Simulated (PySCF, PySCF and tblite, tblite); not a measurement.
# C4H9Br: conformers and averaged spectra, part 3 of 3

PySCF and tblite. Atoms count from 0. The steps go on from the part before.

## (15) Shieldings, conformer 4: wB97X-D/pcSseg-1 in chloroform

The job: settings as JSON, then the geometry in Å.

```
{"job": {"xc": "wB97X-D", "basis": "pcSseg-1", "solvent": "chloroform", "kind": "nmr", "pop": false}, "charge": 0, "multiplicity": 1}
C     -1.457396     0.218443     0.746877
C     -0.769065     0.326739    -0.605059
C      0.486854    -0.526834    -0.744414
C      1.580177    -0.262688     0.268477
Br     2.242169     1.573102     0.211045
H     -0.824064     0.606625     1.559390
H     -2.391899     0.799209     0.764348
H     -1.712233    -0.825991     0.988841
H     -0.506675     1.379500    -0.802329
H     -1.470601     0.033958    -1.403628
H      0.901778    -0.412894    -1.759061
H      0.220318    -1.595117    -0.637606
H      1.241421    -0.418329     1.301563
H      2.458538    -0.896196     0.089391
```

The log of the run:

```text
coarse grid: 50304 points
cycle   1  E = -2731.7034007344  dE = -8.250e-01  |g| = 6.930e-01  |ddm| = 3.104e+00
cycle   2  E = -2731.7202019487  dE = -1.680e-02  |g| = 3.147e-01  |ddm| = 3.952e-01
cycle   3  E = -2731.7302122423  dE = -1.001e-02  |g| = 7.167e-02  |ddm| = 1.827e-01
cycle   4  E = -2731.7312570804  dE = -1.045e-03  |g| = 1.513e-02  |ddm| = 5.706e-02
cycle   5  E = -2731.7313082585  dE = -5.118e-05  |g| = 4.128e-03  |ddm| = 1.404e-02
cycle   6  E = -2731.7313124220  dE = -4.163e-06  |g| = 1.080e-03  |ddm| = 6.834e-03
final grid: 106256 points
cycle   7  E = -2731.7310374497  dE = -1.623e-06  |g| = 1.284e-03  |ddm| = 3.970e-03
cycle   8  E = -2731.7310375211  dE = -7.139e-08  |g| = 1.085e-03  |ddm| = 1.513e-03
cycle   9  E = -2731.7310376157  dE = -9.457e-08  |g| = 6.108e-05  |ddm| = 6.315e-04
cycle  10  E = -2731.7310376172  dE = -1.568e-09  |g| = 3.503e-05  |ddm| = 1.349e-04
cycle  11  E = -2731.7310376176  dE = -4.106e-10  |g| = 8.556e-06  |ddm| = 5.903e-05
converged SCF energy = -2731.7310376176

GIAO shielding tensors (ppm)
atom      isotropic    diamagn.    paramagn.     s11        s22        s33       span
  0 C      173.007     247.162     -74.155    159.766    173.211    186.043     26.277
  1 C      165.273     245.997     -80.724    156.879    165.436    173.503     16.624
  2 C      150.933     246.485     -95.551    141.755    150.197    160.847     19.092
  3 C      142.495     245.800    -103.305    103.545    144.728    179.212     75.667
  4 Br    2464.189    3123.134    -658.945   2031.587   2314.171   3046.810   1015.223
  5 H       30.302      30.182       0.120     24.847     31.278     34.781      9.934
  6 H       30.286      28.275       2.011     25.805     27.156     37.896     12.091
  7 H       30.845      29.708       1.137     26.663     28.147     37.724     11.062
  8 H       29.696      30.198      -0.502     24.917     30.439     33.732      8.815
  9 H       30.059      29.816       0.243     24.429     28.397     37.352     12.923
 10 H       29.681      29.769      -0.087     24.687     28.605     35.751     11.063
 11 H       29.834      30.320      -0.486     24.780     27.908     36.814     12.034
 12 H       27.794      29.475      -1.681     22.302     26.643     34.437     12.135
 13 H       27.777      28.094      -0.316     20.205     27.151     35.975     15.770
```

Run time: 16 s. Hardware: 1 thread of Arm Neoverse V2, shared host; peak memory 1.2 GiB.

In short: HOMO -9.77 eV, LUMO 2.16 eV; dipole 2.60 D.

## (16) Single-point energy, conformer 4: PBE0/def2-TZVP in chloroform

The job, as its differences from that of step 15:

```diff
@@ -1,2 +1,2 @@
-{"job": {"xc": "wB97X-D", "basis": "pcSseg-1", "solvent": "chloroform", "kind": "nmr", "pop": false}, "charge": 0, "multiplicity": 1}
+{"job": {"xc": "PBE0", "basis": "def2-TZVP", "solvent": "chloroform", "kind": "sp"}, "charge": 0, "multiplicity": 1}
 C     -1.457396     0.218443     0.746877
```

The log of the run:

```text
coarse grid: 50304 points
cycle   1  E = -2731.5401658065  dE = -8.405e-01  |g| = 4.036e-01  |ddm| = 2.594e+00
cycle   2  E = -2731.5384910863  dE =  1.675e-03  |g| = 3.798e-01  |ddm| = 5.584e-01
cycle   3  E = -2731.5707118340  dE = -3.222e-02  |g| = 5.713e-02  |ddm| = 2.976e-01
cycle   4  E = -2731.5714626433  dE = -7.508e-04  |g| = 1.050e-02  |ddm| = 5.482e-02
cycle   5  E = -2731.5714806690  dE = -1.803e-05  |g| = 6.344e-03  |ddm| = 1.126e-02
cycle   6  E = -2731.5714904356  dE = -9.767e-06  |g| = 7.420e-04  |ddm| = 4.555e-03
final grid: 106256 points
cycle   7  E = -2731.5714897759  dE = -2.706e-08  |g| = 9.524e-04  |ddm| = 4.485e-03
cycle   8  E = -2731.5714895968  dE =  1.791e-07  |g| = 1.291e-03  |ddm| = 1.468e-03
cycle   9  E = -2731.5714899750  dE = -3.782e-07  |g| = 6.872e-05  |ddm| = 8.417e-04
cycle  10  E = -2731.5714899761  dE = -1.120e-09  |g| = 1.136e-05  |ddm| = 6.020e-05
cycle  11  E = -2731.5714899761  dE = -2.819e-11  |g| = 3.803e-06  |ddm| = 1.422e-05
converged SCF energy = -2731.5714899761
```

Run time: 11 s. Hardware: 1 thread of Arm Neoverse V2, shared host; peak memory 0.95 GiB.

Key values: HOMO -7.87 eV, LUMO 0.28 eV; dipole 2.69 D.

## (17) Shieldings, conformer 5: wB97X-D/pcSseg-1 in chloroform

The job: settings as JSON, then the geometry in Å.

```
{"job": {"xc": "wB97X-D", "basis": "pcSseg-1", "solvent": "chloroform", "kind": "nmr", "pop": false}, "charge": 0, "multiplicity": 1}
C      1.587028     0.377262    -0.756833
C      0.728865    -0.713739    -0.132118
C     -0.589975    -0.267054     0.494505
C     -1.684781     0.187564    -0.450859
Br    -1.480608     2.011310    -1.122447
H      1.104490     0.834496    -1.631966
H      1.788903     1.186978    -0.038403
H      2.555934    -0.031441    -1.081765
H      1.312365    -1.218244     0.656955
H      0.516215    -1.494881    -0.884236
H     -0.413330     0.514893     1.252351
H     -1.012747    -1.127347     1.044182
H     -1.750906    -0.452326    -1.342407
H     -2.662130     0.192058     0.048164
```

The log of the run:

```text
coarse grid: 50304 points
cycle   1  E = -2731.6998052823  dE = -8.366e-01  |g| = 6.939e-01  |ddm| = 3.108e+00
cycle   2  E = -2731.7166931426  dE = -1.689e-02  |g| = 3.163e-01  |ddm| = 4.008e-01
cycle   3  E = -2731.7270005713  dE = -1.031e-02  |g| = 7.209e-02  |ddm| = 1.857e-01
cycle   4  E = -2731.7280743958  dE = -1.074e-03  |g| = 1.550e-02  |ddm| = 5.771e-02
cycle   5  E = -2731.7281277772  dE = -5.338e-05  |g| = 4.170e-03  |ddm| = 1.416e-02
cycle   6  E = -2731.7281321219  dE = -4.345e-06  |g| = 1.071e-03  |ddm| = 7.051e-03
final grid: 106256 points
cycle   7  E = -2731.7278645443  dE = -1.582e-06  |g| = 1.302e-03  |ddm| = 3.566e-03
cycle   8  E = -2731.7278646229  dE = -7.857e-08  |g| = 1.132e-03  |ddm| = 1.606e-03
cycle   9  E = -2731.7278647262  dE = -1.033e-07  |g| = 6.018e-05  |ddm| = 6.644e-04
cycle  10  E = -2731.7278647282  dE = -2.057e-09  |g| = 4.003e-05  |ddm| = 1.668e-04
cycle  11  E = -2731.7278647288  dE = -5.543e-10  |g| = 8.336e-06  |ddm| = 6.597e-05
converged SCF energy = -2731.7278647288

GIAO shielding tensors (ppm)
atom      isotropic    diamagn.    paramagn.     s11        s22        s33       span
  0 C      168.384     246.088     -77.704    158.775    168.342    178.035     19.260
  1 C      158.304     245.785     -87.482    151.181    153.518    170.213     19.032
  2 C      149.467     246.467     -97.000    141.409    149.203    157.789     16.381
  3 C      140.349     244.559    -104.211    109.460    149.133    162.453     52.993
  4 Br    2330.384    3123.376    -792.992   1854.604   2140.704   2995.843   1141.239
  5 H       29.679      29.503       0.176     23.838     30.982     34.216     10.378
  6 H       30.520      29.445       1.075     26.936     28.996     35.628      8.693
  7 H       30.273      27.989       2.284     25.601     27.401     37.817     12.215
  8 H       29.780      30.131      -0.351     24.172     28.345     36.822     12.650
  9 H       30.024      30.361      -0.337     25.983     28.466     35.624      9.642
 10 H       29.844      30.397      -0.553     25.819     29.450     34.264      8.445
 11 H       29.399      30.068      -0.670     23.489     28.378     36.329     12.841
 12 H       28.093      28.605      -0.511     22.062     27.217     35.002     12.940
 13 H       27.668      27.977      -0.309     20.009     27.419     35.577     15.567
```

Run time: 16 s. Hardware: 1 thread of Arm Neoverse V2, shared host; peak memory 1.2 GiB.

Key values: HOMO -9.61 eV, LUMO 2.10 eV; dipole 2.68 D.

## (18) Single-point energy, conformer 5: PBE0/def2-TZVP in chloroform

The job, as its differences from that of step 17:

```diff
@@ -1,2 +1,2 @@
-{"job": {"xc": "wB97X-D", "basis": "pcSseg-1", "solvent": "chloroform", "kind": "nmr", "pop": false}, "charge": 0, "multiplicity": 1}
+{"job": {"xc": "PBE0", "basis": "def2-TZVP", "solvent": "chloroform", "kind": "sp"}, "charge": 0, "multiplicity": 1}
 C      1.587028     0.377262    -0.756833
```

The log of the run:

```text
coarse grid: 50304 points
cycle   1  E = -2731.5365338075  dE = -8.490e-01  |g| = 4.039e-01  |ddm| = 2.576e+00
cycle   2  E = -2731.5349646069  dE =  1.569e-03  |g| = 3.797e-01  |ddm| = 5.682e-01
cycle   3  E = -2731.5673097602  dE = -3.235e-02  |g| = 5.613e-02  |ddm| = 2.957e-01
cycle   4  E = -2731.5680304388  dE = -7.207e-04  |g| = 1.001e-02  |ddm| = 5.019e-02
cycle   5  E = -2731.5680469846  dE = -1.655e-05  |g| = 5.612e-03  |ddm| = 1.034e-02
cycle   6  E = -2731.5680546465  dE = -7.662e-06  |g| = 7.655e-04  |ddm| = 4.036e-03
final grid: 106256 points
cycle   7  E = -2731.5680123605  dE = -1.260e-08  |g| = 1.034e-03  |ddm| = 4.479e-03
cycle   8  E = -2731.5680121258  dE =  2.347e-07  |g| = 1.435e-03  |ddm| = 1.635e-03
cycle   9  E = -2731.5680126004  dE = -4.746e-07  |g| = 6.324e-05  |ddm| = 9.531e-04
cycle  10  E = -2731.5680126014  dE = -9.722e-10  |g| = 1.068e-05  |ddm| = 6.079e-05
converged SCF energy = -2731.5680126014
```

It took 10 s on 1 thread of Arm Neoverse V2, shared host; peak memory 0.94 GiB.

In short: HOMO -7.72 eV, LUMO 0.22 eV; dipole 2.79 D.

## (19) Averages: properties at wB97X-D/pcSseg-1 in chloroform

The job: settings as JSON, then the geometry in Å.

```
{"job": {"study": "conf", "smiles": "CCCCBr", "search": {"seed": 3656, "n_embed": 90, "ff_keep": 18, "window": 3.0, "nmax": 8, "temps": [250, 273.15, 298.15, 323.15, 373.15], "t_ref": 298.15, "order": 0.0005, "geom": true}, "level": {"nmr": {"xc": "wB97X-D", "basis": "pcSseg-1", "solvent": "chloroform"}, "sp": {"xc": "PBE0", "basis": "def2-TZVP", "solvent": "chloroform"}}, "kind": "conf"}, "charge": 0, "multiplicity": 1}
C     -1.929160     0.379998    -0.150008
C     -0.483107     0.520427     0.295229
C      0.413935    -0.584063    -0.243830
C      1.861604    -0.494378     0.184841
Br     2.765672     1.081545    -0.530224
H     -2.555117     1.190004     0.253593
H     -2.012300     0.412449    -1.248457
H     -2.364642    -0.575386     0.185113
H     -0.428425     0.522766     1.398637
H     -0.082862     1.495030    -0.029868
H      0.361523    -0.609941    -1.345728
H      0.039214    -1.565283     0.103779
H      1.964752    -0.423252     1.276442
H      2.448236    -1.350391    -0.171685
```

The log of the run:

```text
conformer  sym    E(xTB)   E(DFT)   G(298.15 K)  weight  dipole/D
    1     C1      0.000    0.000    0.000   0.4140    2.674
    2     Cs      0.068    0.113    0.341   0.2330    2.838
    3     C1      0.511    0.726    0.696   0.1279    2.856
    4     C1      0.529    0.232    0.373   0.2205    2.686
    5     C1      1.895    2.432    2.673   0.0045    2.785

mean shielding (ppm) by class
class atoms           250 K   273.15 K   298.15 K   323.15 K   373.15 K
  0 C  0            170.148    170.178    170.205    170.227    170.261
  1 C  1            162.023    162.026    162.026    162.023    162.013
  2 C  2            147.798    147.806    147.812    147.818    147.828
  3 C  3            141.094    141.142    141.186    141.223    141.283
  4 Br 4           2409.883   2409.554   2409.185   2408.811    2408.07
  5 H  5,6,7         30.383     30.384     30.385     30.385     30.386
  6 H  8,9            30.04     30.039     30.038     30.037     30.035
  7 H  10,11         29.825     29.823     29.821     29.819     29.815
  8 H  12,13         27.933     27.935     27.936     27.938      27.94
```

Run time: 2.3 min. Hardware: 1 thread of Arm Neoverse V2, shared host. This counts the runs that the step sums up.

The search (ETKDG and KDG, MMFF94s, GFN2-xTB) embedded 90 structures, kept 5 distinct ones after the force field and 5 after xTB; 5 were carried on (window 3.0 kcal/mol at the search's own energies). Energies: PBE0/def2-TZVP in chloroform with D3(BJ).

Conformer by conformer (298 K):

```
no.  group  mirror pair  ΔE xTB  ΔE DFT    ΔG  weight (%)  μ (D)  C0–C1–C2–C3 (°)  C1–C2–C3–Br4 (°)      A, B, C (GHz)
  1     C1          yes    0.00    0.00  0.00        41.4   2.67             -179               -66   8.20, 1.21, 1.11
  2     Cs           no    0.07    0.11  0.34        23.3   2.84             -180               179  16.00, 0.91, 0.88
  3     C1          yes    0.51    0.73  0.70        12.8   2.86               65               178  12.21, 1.01, 0.98
  4     C1          yes    0.53    0.23  0.37        22.1   2.69              -58               -60   6.18, 1.48, 1.36
  5     C1          yes    1.90    2.43  2.67         0.5   2.79               70               -79   5.60, 1.64, 1.34
```

Energies in kcal/mol. ΔG holds xTB vibrations and rotation, symmetry numbers and mirror pairs.

Weights (%) by temperature:

| no. | 250 K | 273 K | 298 K | 323 K | 373 K |
| --- | --- | --- | --- | --- | --- |
| 1 | 44.1 | 42.7 | 41.4 | 40.3 | 38.4 |
| 2 | 23.6 | 23.5 | 23.3 | 23.1 | 22.8 |
| 4 | 21.5 | 21.8 | 22.1 | 22.2 | 22.4 |
| 3 | 10.6 | 11.7 | 12.8 | 13.8 | 15.4 |
| 5 | 0.2 | 0.3 | 0.5 | 0.6 | 1.0 |

How the weights hang on the way they are made:

```csv
scheme,1,2,4,3,5,mean μ (D)
DFT free energy,41,23,22,13,0,2.74
"DFT energy, symmetry counted",42,17,28,12,1,2.73
DFT energy alone,36,29,24,10,1,2.75
"xTB energy, symmetry counted",43,19,18,18,2,2.74
xTB free energy,42,25,13,18,1,2.75
lowest conformer only,100,0,0,0,0,2.67
equal weights,20,20,20,20,20,2.77
conformers found from three starts alone,99,0,0,0,1,2.67
```

Shifts against references run at the same level ($^{13}$C TMS 185.3, $^{1}$H TMS 31.36 ppm of shielding), by class of atoms, at 298 K:

```csv
atoms,environment,no. 1,no. 2,no. 4,average,measured
C3,sp3 CH2 bonded to Br,46.0,42.8,42.8,44.1,–
C2,sp3 CH2,37.5,40.1,34.3,37.5,–
C1,sp3 CH2,23.6,25.1,20.0,23.2,–
C0,methyl carbon,16.0,16.4,12.3,15.1,–
"H12, H13",hydrogen on an sp3 CH2 bonded to Br,3.49,3.23,3.57,3.43,3.42
"H10, H11",hydrogen on an sp3 CH2,1.49,1.50,1.60,1.54,1.84
"H8, H9",hydrogen on an sp3 CH2,1.34,1.12,1.48,1.32,1.46
"H5, H6, H7",hydrogen on a methyl carbon,1.00,1.04,0.88,0.98,0.93
Br4,bromine bonded to C,2415 (σ),2366 (σ),2464 (σ),2409 (σ),–
```

Measured: solution, not stated per compound (mostly CDCl3 or CCl4); Pretsch, Buehlmann, Badertscher, Structure Determination of Organic Compounds, 4th ed. (2009).

Effective distances for nuclear Overhauser effects, ⟨r⁻⁶⟩^(−1/6) over all pairs of two classes (Å): H10···H12 2.61; H5···H8 2.63; H8···H10 2.64; H8···H12 3.02; H5···H10 3.03; H5···H12 3.49.

## (20) What came out

The summary covers parts 1 to 3.

| quantity | value |
| --- | --- |
| conformers | 5; the first in weight is no. 1 (C1), 41 % at 298 K |
| root-mean-square dipole | 2.74 D |
| averaged $^{13}$C shifts (wB97X-D/pcSseg-1 in chloroform) | 44.1, 37.5, 23.2, 15.1 ppm |
| averaged $^{1}$H shifts (wB97X-D/pcSseg-1 in chloroform) | 3.43, 1.54, 1.32, 0.98 ppm |

**Reading.** Conformer 1 leads with 41 % at 298 K, and its share goes from 44 % at 250 K to 38 % at 373 K. Among conformers over 5 %, C2 differs by 5.7 ppm, while the average moves by 0.0 ppm from 250 to 373 K. Against 4 measured $^{1}$H shifts the average misses by 0.12 ppm, the leading conformer alone by 0.15 ppm. Vibration is missing from the shifts, so part of that gap is not the functional's. Spin-orbit coupling is left out, which matters at and beside the heavy atoms.
